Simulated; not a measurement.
# LaVO4: the cost of one run

Program: an electronic-structure code. Level of theory: DFT PBE, scalar-relativistic, plane waves, PAW. These are calculated values, not measurements.

1 further run of the same task is left out (set aside as unsound or not needed).

## 1. Starting point

Symmetry: P2_1/c, No. 14, monoclinic system. Conventional cell: a = 6.760 Å, b = 7.342 Å, c = 8.458 Å, α = 90.00°, β = 125.52°, γ = 90.00°. Around La (site symmetry 1) lie 8 O at 2.51 to 2.71 Å. Around V (site symmetry 1) lie 4 O at 1.71 to 1.73 Å. O (site symmetry 1) is surrounded by 1 V at 1.73 Å. Around O (site symmetry 1) lie 1 V at 1.72 Å. O (site symmetry 1) has 1 V at 1.71 Å as nearest neighbours.

Coordinates:

```
CELL_PARAMETERS angstrom
6.76018 0.00000 0.01179
0.00000 7.34227 0.00000
-4.92606 0.00000 6.87502
ATOMIC_POSITIONS crystal
La 0.82009 0.15455 0.72077
La 0.17991 0.65455 0.77923
La 0.17991 0.84545 0.27923
La 0.82009 0.34545 0.22077
V 0.31255 0.16315 0.69914
V 0.68745 0.66315 0.80086
V 0.68745 0.83685 0.30086
V 0.31255 0.33685 0.19914
O 0.82317 0.49744 0.74753
O 0.17683 0.99744 0.75247
O 0.17683 0.50256 0.25247
O 0.82317 0.00256 0.24753
O 0.60744 0.28248 0.38263
O 0.39256 0.78248 0.11737
O 0.39256 0.71752 0.61737
O 0.60744 0.21752 0.88263
O 0.65410 0.89813 0.47873
O 0.34590 0.39813 0.02127
O 0.34590 0.10187 0.52127
O 0.65410 0.60187 0.97873
O 0.88642 0.84389 0.88572
O 0.11358 0.34389 0.61428
O 0.11358 0.15611 0.11428
O 0.88642 0.65611 0.38572
```

This cell was relaxed beforehand with the same method: volume 14.24 Å³/atom, gap on the mesh 3.49 eV.

## 2. Relaxing to 0.001 eV/Å

Response functions are second derivatives at a minimum, so forces and stress are first brought close to zero on the mesh and occupations that the response runs use.

input.yaml

```yaml
crystal:
  lattice:
    - [6.7601830773, 0.0, 0.0117921067]
    - [0.0, 7.3422664935, 0.0]
    - [-4.9260553101, 0.0, 6.8750162705]
  atoms:
    - { symbol: La, position: [0.8200853868, 0.1545494341, 0.7207659026] }
    - { symbol: La, position: [0.1799146132, 0.6545494341, 0.7792340974] }
    - { symbol: La, position: [0.1799146132, 0.8454505659, 0.2792340974] }
    - { symbol: La, position: [0.8200853868, 0.3454505659, 0.2207659026] }
    - { symbol: V, position: [0.3125464617, 0.1631452634, 0.6991353626] }
    - { symbol: V, position: [0.6874535383, 0.6631452634, 0.8008646374] }
    - { symbol: V, position: [0.6874535383, 0.8368547366, 0.3008646374] }
    - { symbol: V, position: [0.3125464617, 0.3368547366, 0.1991353626] }
    - { symbol: O, position: [0.8231682233, 0.4974423808, 0.7475275413] }
    - { symbol: O, position: [0.1768317767, 0.9974423808, 0.7524724587] }
    - { symbol: O, position: [0.1768317767, 0.5025576192, 0.2524724587] }
    - { symbol: O, position: [0.8231682233, 0.0025576192, 0.2475275413] }
    - { symbol: O, position: [0.6074414879, 0.2824786371, 0.3826275901] }
    - { symbol: O, position: [0.3925585121, 0.7824786371, 0.1173724099] }
    - { symbol: O, position: [0.3925585121, 0.7175213629, 0.6173724099] }
    - { symbol: O, position: [0.6074414879, 0.2175213629, 0.8826275901] }
    - { symbol: O, position: [0.6541048292, 0.8981332222, 0.4787314531] }
    - { symbol: O, position: [0.3458951708, 0.3981332222, 0.0212685469] }
    - { symbol: O, position: [0.3458951708, 0.1018667778, 0.5212685469] }
    - { symbol: O, position: [0.6541048292, 0.6018667778, 0.9787314531] }
    - { symbol: O, position: [0.8864176066, 0.8438872304, 0.8857153138] }
    - { symbol: O, position: [0.1135823934, 0.3438872304, 0.6142846862] }
    - { symbol: O, position: [0.1135823934, 0.1561127696, 0.1142846862] }
    - { symbol: O, position: [0.8864176066, 0.6561127696, 0.3857153138] }
basis:
  ecutwfc: 420
kpoints:
  mp_grid: { grid: [4, 4, 4] }
hamiltonian:
  xc: pbe
scf:
  occupations: { method: fixed }
output:
  forces: true
  stress: true
  eigenvalues: true
relax:
  adjacent_minimum: "off"
  f_tol: 0.001
  max_steps: 60
  cell: { stress_tol: 0.01 }
```

Launch:

```console
> dft run input.yaml --threads 8 --pin off --max-ram 22528MiB --backend cpu --events-out ev --progress --plain --runs-dir out
```

What time and memory should one allow on 8 threads of Arm Neoverse V2, shared host?

About 57 s, with a peak of 2.5 GiB.
